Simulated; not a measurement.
# Molecular dynamics of NaGa$_{8}$Sb$_{8}$

input.yaml

```yaml
accuracy: low
crystal:
  lattice:
    - [-4.320519, -7.483358, 0.0]
    - [6.480779, -3.741679, 0.0]
    - [0.0, 0.0, 7.132965]
  atoms:
    - { symbol: Ga, position: [0.5084648, 0.66958648, 0.50243108] }
    - { symbol: Ga, position: [0.49681752, 0.33675931, -0.00262763] }
    - { symbol: Sb, position: [0.50874501, 0.67382772, 0.8756145] }
    - { symbol: Sb, position: [0.49858424, 0.33414988, 0.37876446] }
    - { symbol: Ga, position: [0.25832481, 0.15385515, 0.50385078] }
    - { symbol: Ga, position: [0.2576482, 0.83124284, 0.00457988] }
    - { symbol: Sb, position: [0.25834702, 0.15956716, 0.87393769] }
    - { symbol: Sb, position: [0.25662065, 0.82744111, 0.37546871] }
    - { symbol: Ga, position: [0.00453715, 0.66963546, 0.50227421] }
    - { symbol: Ga, position: [0.01978479, 0.33668008, -0.00293346] }
    - { symbol: Sb, position: [0.00665924, 0.67382957, 0.8754743] }
    - { symbol: Sb, position: [0.01810411, 0.33413509, 0.37876402] }
    - { symbol: Ga, position: [0.75834417, 0.18354444, 0.5012521] }
    - { symbol: Ga, position: [0.75766774, 0.8564179, -0.00077661] }
    - { symbol: Sb, position: [0.75819834, 0.18319657, 0.87379566] }
    - { symbol: Sb, position: [0.75648082, 0.85089077, 0.38216985] }
    - { symbol: Na, position: [0.7585302, 0.5081284, 0.17137766] }
basis:
  ecutwfc: 420.0
kpoints:
  mp_grid: { grid: [2, 2, 3] }
hamiltonian:
  xc: pbesol
scf:
  occupations: { method: fermi_dirac, width: 0.1 }
  lower_state_search: "off"
md:
  timestep: 2
  n_steps: 230
  ensemble: nve
  temperature: 1200.0
  initial_velocities: maxwell_boltzmann
  seed: 479679
```

Command:

```bash
$ dft run input.yaml --threads 4 --pin off --max-ram 10240MiB --backend cpu --events-out ev --progress --plain --runs-dir out
```

It starts from a relaxed structure.

Output, in part (step lines):

```
md step     0: t =     0.00 fs  T =  1200.0 K  F+E_penalty+E_count = -82687.59112560 eV  E_kin = 2.481792 eV  conserved = -82685.10933362 eV  (9 SCF iters)
md step     1: t =     2.00 fs  T =  1195.7 K  F+E_penalty+E_count = -82687.58231042 eV  E_kin = 2.472976 eV  conserved = -82685.10933401 eV  (7 SCF iters)
md step     2: t =     4.00 fs  T =  1182.8 K  F+E_penalty+E_count = -82687.55556825 eV  E_kin = 2.446255 eV  conserved = -82685.10931307 eV  (7 SCF iters)
md step     3: t =     6.00 fs  T =  1161.4 K  F+E_penalty+E_count = -82687.51129909 eV  E_kin = 2.402029 eV  conserved = -82685.10926959 eV  (7 SCF iters)
md step     4: t =     8.00 fs  T =  1132.0 K  F+E_penalty+E_count = -82687.45027291 eV  E_kin = 2.341070 eV  conserved = -82685.10920258 eV  (7 SCF iters)
md step     5: t =    10.00 fs  T =  1094.9 K  F+E_penalty+E_count = -82687.37364257 eV  E_kin = 2.264532 eV  conserved = -82685.10911104 eV  (4 SCF iters)
md step     6: t =    12.00 fs  T =  1051.2 K  F+E_penalty+E_count = -82687.28295181 eV  E_kin = 2.173957 eV  conserved = -82685.10899476 eV  (2 SCF iters)
md step     7: t =    14.00 fs  T =  1001.5 K  F+E_penalty+E_count = -82687.18013431 eV  E_kin = 2.071280 eV  conserved = -82685.10885466 eV  (3 SCF iters)
[... lines left out ...]
md step   229: t =   458.00 fs  T =   595.6 K  F+E_penalty+E_count = -82686.33994452 eV  E_kin = 1.231844 eV  conserved = -82685.10810081 eV  (2 SCF iters)
md step   230: t =   460.00 fs  T =   608.8 K  F+E_penalty+E_count = -82686.36719872 eV  E_kin = 1.259033 eV  conserved = -82685.10816605 eV  (6 SCF iters)
```

The steps, from the saved trajectory:

```json
{"time (fs)": "0", "T (K)": "1200", "potential energy less start (eV)": "0.000", "conserved less start (meV/atom)": "0.00"}
{"time (fs)": "14", "T (K)": "1002", "potential energy less start (eV)": "0.411", "conserved less start (meV/atom)": "0.03"}
{"time (fs)": "28", "T (K)": "600", "potential energy less start (eV)": "1.242", "conserved less start (meV/atom)": "0.10"}
{"time (fs)": "42", "T (K)": "420", "potential energy less start (eV)": "1.615", "conserved less start (meV/atom)": "0.11"}
{"time (fs)": "56", "T (K)": "530", "potential energy less start (eV)": "1.386", "conserved less start (meV/atom)": "0.07"}
{"time (fs)": "70", "T (K)": "669", "potential energy less start (eV)": "1.098", "conserved less start (meV/atom)": "0.05"}
{"time (fs)": "84", "T (K)": "707", "potential energy less start (eV)": "1.021", "conserved less start (meV/atom)": "0.06"}
{"time (fs)": "98", "T (K)": "662", "potential energy less start (eV)": "1.113", "conserved less start (meV/atom)": "0.07"}
{"time (fs)": "112", "T (K)": "584", "potential energy less start (eV)": "1.276", "conserved less start (meV/atom)": "0.07"}
{"time (fs)": "126", "T (K)": "474", "potential energy less start (eV)": "1.503", "conserved less start (meV/atom)": "0.07"}
{"time (fs)": "140", "T (K)": "352", "potential energy less start (eV)": "1.755", "conserved less start (meV/atom)": "0.09"}
{"time (fs)": "154", "T (K)": "330", "potential energy less start (eV)": "1.801", "conserved less start (meV/atom)": "0.10"}
{"time (fs)": "168", "T (K)": "441", "potential energy less start (eV)": "1.571", "conserved less start (meV/atom)": "0.07"}
{"time (fs)": "182", "T (K)": "547", "potential energy less start (eV)": "1.352", "conserved less start (meV/atom)": "0.06"}
{"time (fs)": "196", "T (K)": "563", "potential energy less start (eV)": "1.319", "conserved less start (meV/atom)": "0.07"}
{"time (fs)": "210", "T (K)": "526", "potential energy less start (eV)": "1.395", "conserved less start (meV/atom)": "0.07"}
{"time (fs)": "224", "T (K)": "473", "potential energy less start (eV)": "1.504", "conserved less start (meV/atom)": "0.07"}
{"time (fs)": "238", "T (K)": "417", "potential energy less start (eV)": "1.621", "conserved less start (meV/atom)": "0.08"}
{"time (fs)": "252", "T (K)": "407", "potential energy less start (eV)": "1.642", "conserved less start (meV/atom)": "0.09"}
{"time (fs)": "266", "T (K)": "481", "potential energy less start (eV)": "1.489", "conserved less start (meV/atom)": "0.08"}
{"time (fs)": "280", "T (K)": "576", "potential energy less start (eV)": "1.292", "conserved less start (meV/atom)": "0.06"}
{"time (fs)": "294", "T (K)": "604", "potential energy less start (eV)": "1.233", "conserved less start (meV/atom)": "0.06"}
{"time (fs)": "308", "T (K)": "568", "potential energy less start (eV)": "1.309", "conserved less start (meV/atom)": "0.07"}
{"time (fs)": "322", "T (K)": "517", "potential energy less start (eV)": "1.415", "conserved less start (meV/atom)": "0.08"}
{"time (fs)": "336", "T (K)": "489", "potential energy less start (eV)": "1.473", "conserved less start (meV/atom)": "0.08"}
{"time (fs)": "350", "T (K)": "481", "potential energy less start (eV)": "1.487", "conserved less start (meV/atom)": "0.07"}
{"time (fs)": "364", "T (K)": "478", "potential energy less start (eV)": "1.494", "conserved less start (meV/atom)": "0.08"}
{"time (fs)": "378", "T (K)": "509", "potential energy less start (eV)": "1.431", "conserved less start (meV/atom)": "0.08"}
{"time (fs)": "392", "T (K)": "610", "potential energy less start (eV)": "1.222", "conserved less start (meV/atom)": "0.07"}
{"time (fs)": "406", "T (K)": "714", "potential energy less start (eV)": "1.006", "conserved less start (meV/atom)": "0.05"}
{"time (fs)": "420", "T (K)": "707", "potential energy less start (eV)": "1.021", "conserved less start (meV/atom)": "0.05"}
{"time (fs)": "434", "T (K)": "599", "potential energy less start (eV)": "1.243", "conserved less start (meV/atom)": "0.08"}
{"time (fs)": "448", "T (K)": "550", "potential energy less start (eV)": "1.346", "conserved less start (meV/atom)": "0.09"}
```

All steps were run. The conserved energy stayed within 0.13 meV per atom of its start (net change 0.069 meV per atom), so the integration is sound. Over the second half the temperature averaged 0.45 of the 1200 K drawn at the start: a run that starts near a minimum puts about half its kinetic energy into the potential. A run of 0.46 ps of so small a system gives no equilibrium averages. Limits of this set-up: coarse k mesh, a small cell, in which the defect meets its images, low accuracy level.

Mean squared displacements from the first frame to the last, about the centre of mass: Ga 0.09 Å², Sb 0.04 Å², Na 0.02 Å².

Last frame:

```xyz
17
Lattice="-4.3205 -7.4834 0.0000 6.4808 -3.7417 0.0000 0.0000 0.0000 7.1330" Properties=species:S:1:pos:R:3
Ga 2.106 -6.756 3.689
Ga 0.019 -4.971 -0.153
Sb 2.185 -6.265 6.196
Sb 0.180 -4.963 2.716
Ga -0.066 -2.609 3.796
Ga 4.415 -5.135 0.109
Sb -0.002 -2.505 6.356
Sb 4.158 -5.103 2.798
Ga 4.196 -2.555 3.747
Ga 2.058 -1.112 -0.157
Sb 4.149 -2.626 6.353
Sb 2.023 -1.300 2.676
Ga -1.989 -6.123 3.608
Ga 2.175 -8.890 -0.375
Sb -1.994 -6.097 6.205
Sb 2.242 -9.090 2.477
Na 0.068 -7.544 1.335
```

Run time: 18 min on 4 threads of Intel(R) Xeon(R) Platinum 8488C (Sapphire Rapids), with other jobs on the host, peak memory 2 GiB.
